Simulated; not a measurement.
# CHGaN (doublet): correlated methods under varied settings

Aim: run CHGaN (doublet) at one geometry under a spread of methods and options, and see what each costs and gives.

The runs use an electronic-structure code, Gaussian basis; the settings change from run to run.

31 further runs of the same task are left out: 5 for a known fault of the program, 18 that didn't finish, 8 set aside as unsound or not needed. Runs told in other sessions of the task aren't counted.

## Step 1: What is computed

The geometry is a PBE0/def2-TZVP stationary point (not a proven minimum) of the parent state, kept for this charge and spin. No spin-orbit coupling is included. The filled d shell of Ga may be among the frozen orbitals whatever the setting's name suggests.

4 atoms, charge 0, spin multiplicity 2.

Atoms are counted from 1 here; the program's logs count them from 0.

Bond lengths: C1–N2 1.205 Å, C1–H4 1.088 Å, N2–Ga3 1.781 Å. Angles: N2–C1–H4 136.7°, C1–N2–Ga3 172.1°.

## Step 2: CASSCF(5,7)/STO-3G

in.yaml reads:

```yaml
crystal:
  periodic: [false, false, false]
  atoms:
    - {symbol: C, position_ang: [-0.000013, -0.230756, 0.823313]}
    - {symbol: N, position_ang: [0.000044, -0.079578, -0.372411]}
    - {symbol: Ga, position_ang: [0.000002, -0.100506, -2.152825]}
    - {symbol: H, position_ang: [-0.000033, 0.410841, 1.701924]}
basis:
  gaussian: {orbitals: STO-3G}
magnetization: {spin_polarized: false, initial_magnetization: 1}
hamiltonian: {pseudopotentials: {relativity: scalar}}
correlation: {active_space: {window: {electrons: 5, orbitals: 7}, states: [{multiplicity: 2, weights: [1, 0.5]}, {multiplicity: 4, weights: [1]}]}}
scf: {lower_state_search: off}
output: {forces: true}
```

Started as:

```console
$ dft run in.yaml --threads 1 --pin off --events-out ev --progress --plain --max-ram 2393MiB
```

Output:

```text
Functional definition: HF
  name "HF"
  cite "Fock, Z. Phys. 61, 126 (1930) doi:10.1007/BF01340294"
  parent pbe
  exchange = exact_x
  correlation = 0
these checks for a lower state are left out or cut short: stability, starts, cluster_reference, orbital_swaps, neighbouring_geometries, increment
413 factors; integrals over basis functions are off by at most 4.0e-8 eV
mean field evaluation 1: about -54618.1108 eV, gradient 1.6e1 eV
mean field evaluation 2: about -54618.1591 eV, gradient 1.6e1 eV
mean field evaluation 4: about -54619.4880 eV, gradient 3.2e0 eV
mean field evaluation 8: about -54619.6812 eV, gradient 3.7e-1 eV
mean field evaluation 16: about -54619.7012 eV, gradient 8.9e-2 eV
mean field evaluation 32: about -54619.7809 eV, gradient 1.9e-6 eV
mean field -54619.78094626 eV, -2007.2399271577 hartree, gradient 1.9e-6 eV, S^2 0.750000; 0 other end points of the search recorded, 0 dependent functions left out
reference -54619.78094626 eV, -2007.2399271577 hartree; 23, 22 occupied and 6, 7 virtual orbitals, 413 factors
state -54624.51685647 eV, -2007.4139686480 hartree
state -54624.23712758 eV, -2007.4036888008 hartree
state -54624.65770173 eV, -2007.4191446156 hartree
the calculation of the forces begins
Total energy: -54624.51724879 eV, -2007.4139830656 hartree
Relativity: scalar
Atom 0 at    -0.000013    -0.230756     0.823313 Å, force     0.002567    -0.753857     3.346808 eV/Å
Atom 1 at     0.000044    -0.079578    -0.372411 Å, force    -0.006551     0.488984    -5.647081 eV/Å
Atom 2 at     0.000002    -0.100506    -2.152825 Å, force     0.003015     0.045652     2.249123 eV/Å
Atom 3 at    -0.000033     0.410841     1.701924 Å, force     0.000969     0.219220     0.051150 eV/Å
Dipole moment:    -0.002337     0.082181     0.468608 e Å
Checks for a lower state left out: stability, starts, cluster_reference, orbital_swaps, neighbouring_geometries, increment
```

Wall time 3.2 s (1 thread of AMD EPYC 7B13, shared host).

From the report: 735 determinants; active occupations (of the averaged states) 1.91, 1.12, 1.00, 0.81, 0.09, 0.06, 0.00.

## Step 3: HF (ROHF)/6-31G*

in.yaml reads:

```yaml
crystal:
  periodic: [false, false, false]
  atoms:
    - {symbol: C, position_ang: [-0.000013, -0.230756, 0.823313]}
    - {symbol: N, position_ang: [0.000044, -0.079578, -0.372411]}
    - {symbol: Ga, position_ang: [0.000002, -0.100506, -2.152825]}
    - {symbol: H, position_ang: [-0.000033, 0.410841, 1.701924]}
basis:
  gaussian: {orbitals: "6-31G*"}
magnetization: {spin_polarized: false, initial_magnetization: 1}
hamiltonian: {xc: hf}
output: {orbitals: {seedname: orbitals}}
```

Same command.

Output:

```text
Functional definition: HF
  name "HF"
  cite "Fock, Z. Phys. 61, 126 (1930) doi:10.1007/BF01340294"
  parent pbe
  exchange = exact_x
  correlation = 0
625 factors; integrals over basis functions are off by at most 8.1e-4 eV
mean field evaluation 1: about -54850.6829 eV, gradient 2.8e1 eV
mean field evaluation 2: about -54850.7158 eV, gradient 2.8e1 eV
mean field evaluation 4: about -54852.7010 eV, gradient 4.0e0 eV
mean field evaluation 8: about -54852.7824 eV, gradient 3.8e-1 eV
mean field evaluation 16: about -54754.5473 eV, gradient 1.5e2 eV
mean field evaluation 32: about -54851.6868 eV, gradient 2.1e0 eV
mean field evaluation 64: about -54851.2561 eV, gradient 4.1e-1 eV
mean field -54852.78545453 eV, -2015.8026849008 hartree, gradient 2.6e-5 eV, S^2 0.750000; 0 other end points of the search recorded, 0 dependent functions left out
reference -54852.78545453 eV, -2015.8026849008 hartree; 23, 22 occupied and 44, 45 virtual orbitals, 625 factors
Total energy: -54852.78545453 eV, -2015.8026849008 hartree
```

It took 1.4 s on 1 thread of AMD EPYC 7B13, shared host.

## Step 4: HF (ROHF)/cc-pVDZ

in.yaml, as its differences from that of step 3:

```diff
@@ -8,5 +8,7 @@
 basis:
-  gaussian: {orbitals: "6-31G*"}
+  gaussian: {orbitals: cc-pVDZ}
 magnetization: {spin_polarized: false, initial_magnetization: 1}
 hamiltonian: {xc: hf}
+accuracy: high
+scf: {lower_state_search: light}
 output: {orbitals: {seedname: orbitals}}
```

Launched as before.

Output:

```text
Functional definition: HF
  name "HF"
  cite "Fock, Z. Phys. 61, 126 (1930) doi:10.1007/BF01340294"
  parent pbe
  exchange = exact_x
  correlation = 0
1239 factors; integrals over basis functions are off by at most 4.4e-9 eV
mean field evaluation 1: about -54857.8702 eV, gradient 2.6e1 eV
mean field evaluation 2: about -54857.8793 eV, gradient 2.6e1 eV
mean field evaluation 4: about -54859.6755 eV, gradient 3.9e0 eV
mean field evaluation 8: about -54859.7527 eV, gradient 1.1e-1 eV
mean field evaluation 16: about -54782.1430 eV, gradient 8.6e1 eV
mean field evaluation 32: about -54858.2340 eV, gradient 2.3e0 eV
mean field evaluation 64: about -54859.7401 eV, gradient 3.0e-1 eV
mean field -54859.75278260 eV, -2016.0587294847 hartree, gradient 1.9e-8 eV, S^2 0.750000; 0 other end points of the search recorded, 0 dependent functions left out
reference -54859.75278260 eV, -2016.0587294847 hartree; 23, 22 occupied and 37, 38 virtual orbitals, 1239 factors
Total energy: -54859.75278260 eV, -2016.0587294847 hartree
```

Wall time 2.4 s (1 thread of AMD EPYC 7B13, shared host).

## Step 5: CCSD(T) on UHF/cc-pVDZ

in.yaml, as its differences from that of step 4:

```diff
@@ -9,6 +9,4 @@
   gaussian: {orbitals: cc-pVDZ}
-magnetization: {spin_polarized: false, initial_magnetization: 1}
-hamiltonian: {xc: hf}
-accuracy: high
-scf: {lower_state_search: light}
-output: {orbitals: {seedname: orbitals}}
+magnetization: {spin_polarized: true, initial_magnetization: 1}
+correlation: {method: ccsd_t, electrons: outside_noble_gas, diis_vectors: 2}
+scf: {lower_state_search: off}
```

The command is unchanged.

Output:

```text
Functional definition: HF
  name "HF"
  cite "Fock, Z. Phys. 61, 126 (1930) doi:10.1007/BF01340294"
  parent pbe
  exchange = exact_x
  correlation = 0
these checks for a lower state are left out or cut short: stability, starts, cluster_reference, orbital_swaps, neighbouring_geometries, increment
637 factors; integrals over basis functions are off by at most 1.2e-3 eV
mean field evaluation 1: about -54857.8601 eV, gradient 1.9e1 eV
mean field evaluation 2: about -54857.8672 eV, gradient 1.9e1 eV
mean field evaluation 4: about -54859.7893 eV, gradient 2.6e0 eV
mean field evaluation 8: about -54859.8673 eV, gradient 2.2e-1 eV
mean field -54859.87335507 eV, -2016.0631604412 hartree, gradient 1.5e-6 eV, S^2 0.774464; 0 other end points of the search recorded, 0 dependent functions left out
16 core orbitals not correlated, not the lowest: weight in the atoms' cores, before any rotation towards them, 0.562 or more for the frozen orbitals, at most 0.427 for the correlated occupied ones
reference -54859.87335507 eV, -2016.0631604412 hartree; 7, 6 occupied and 37, 38 virtual orbitals, 637 factors
second order -8.50153323 eV of doubles, -0.00000000 eV of singles
cycle   1  -8.69017313 eV  change   -1.9e-1 eV  update   1.0e-1
cycle   2  -9.06744720 eV  change   -3.8e-1 eV  update   3.8e-2
cycle   3  -9.17666117 eV  change   -1.1e-1 eV  update   2.5e-2
cycle   4  -9.18396144 eV  change   -7.3e-3 eV  update   1.1e-2
cycle   5  -9.19111152 eV  change   -7.2e-3 eV  update   7.2e-3
cycle   6  -9.18852017 eV  change    2.6e-3 eV  update   3.2e-3
cycle   7  -9.18650041 eV  change    2.0e-3 eV  update   1.8e-3
cycle   8  -9.18571631 eV  change    7.8e-4 eV  update   8.8e-4
cycle   9  -9.18489315 eV  change    8.2e-4 eV  update   5.2e-4
cycle  10  -9.18458057 eV  change    3.1e-4 eV  update   3.2e-4
cycle  11  -9.18426822 eV  change    3.1e-4 eV  update   1.7e-4
cycle  12  -9.18422441 eV  change    4.4e-5 eV  update   1.1e-4
cycle  13  -9.18415384 eV  change    7.1e-5 eV  update   7.6e-5
cycle  14  -9.18415148 eV  change    2.4e-6 eV  update   4.9e-5
cycle  15  -9.18414003 eV  change    1.1e-5 eV  update   3.2e-5
cycle  16  -9.18413978 eV  change    2.5e-7 eV  update   2.2e-5
cycle  17  -9.18413655 eV  change    3.2e-6 eV  update   1.1e-5
perturbative correction -0.37504903 eV, -0.0137827977 hartree
Total energy: -54869.43254066 eV, -2016.4144540320 hartree
Checks for a lower state left out: stability, starts, cluster_reference, orbital_swaps, neighbouring_geometries, increment
```

Run time: 2.5 s. Hardware: 1 thread of AMD EPYC 7B13, shared host.

From the report: ⟨S²⟩ of the determinant 0.774 (pure doublet: 0.75); correlation -9.5592 eV; T1 0.031; largest double amplitude 0.10.

## Step 6: MP2 on ROHF/cc-pVDZ

in.yaml, as its differences from that of step 5:

```diff
@@ -9,4 +9,4 @@
   gaussian: {orbitals: cc-pVDZ}
-magnetization: {spin_polarized: true, initial_magnetization: 1}
-correlation: {method: ccsd_t, electrons: outside_noble_gas, diis_vectors: 2}
-scf: {lower_state_search: off}
+magnetization: {spin_polarized: false, initial_magnetization: 1}
+correlation: {method: mp2, electrons: outside_noble_gas}
+output: {forces: true}
```

Launched as before.

Output:

```text
Functional definition: HF
  name "HF"
  cite "Fock, Z. Phys. 61, 126 (1930) doi:10.1007/BF01340294"
  parent pbe
  exchange = exact_x
  correlation = 0
637 factors; integrals over basis functions are off by at most 1.2e-3 eV
mean field evaluation 1: about -54857.8721 eV, gradient 2.6e1 eV
mean field evaluation 2: about -54857.8792 eV, gradient 2.6e1 eV
mean field evaluation 4: about -54859.6751 eV, gradient 3.9e0 eV
mean field evaluation 8: about -54859.7525 eV, gradient 1.1e-1 eV
mean field evaluation 16: about -54859.7464 eV, gradient 7.8e-1 eV
mean field evaluation 32: about -54858.2231 eV, gradient 1.1e0 eV
mean field -54859.75256452 eV, -2016.0587214702 hartree, gradient 1.8e-6 eV, S^2 0.750000; 4 other end points of the search recorded, 0 dependent functions left out
mean field evaluation 64: about -54859.4329 eV, gradient 2.7e0 eV
16 core orbitals not correlated, not the lowest: weight in the atoms' cores, before any rotation towards them, 0.580 or more for the frozen orbitals, at most 0.408 for the correlated occupied ones
reference -54859.75256452 eV, -2016.0587214702 hartree; 7, 6 occupied and 37, 38 virtual orbitals, 637 factors
second order -8.60485560 eV of doubles, -0.07290762 eV of singles
the calculation of the forces begins
Total energy: -54868.43032774 eV, -2016.3776233866 hartree
Atom 0 at    -0.000013    -0.230756     0.823313 Å, force    -0.000118    -1.526803     2.169297 eV/Å
Atom 1 at     0.000044    -0.079578    -0.372411 Å, force     0.000171     0.714427     0.863266 eV/Å
Atom 2 at     0.000002    -0.100506    -2.152825 Å, force    -0.000062    -0.020628    -3.430542 eV/Å
Atom 3 at    -0.000033     0.410841     1.701924 Å, force     0.000010     0.833005     0.397978 eV/Å
Dipole moment:     0.000001     0.141664     0.204397 e Å
```

Wall time 6.5 s (1 thread of AMD EPYC 7B13, shared host).

(Continued in part 2 of 2.)
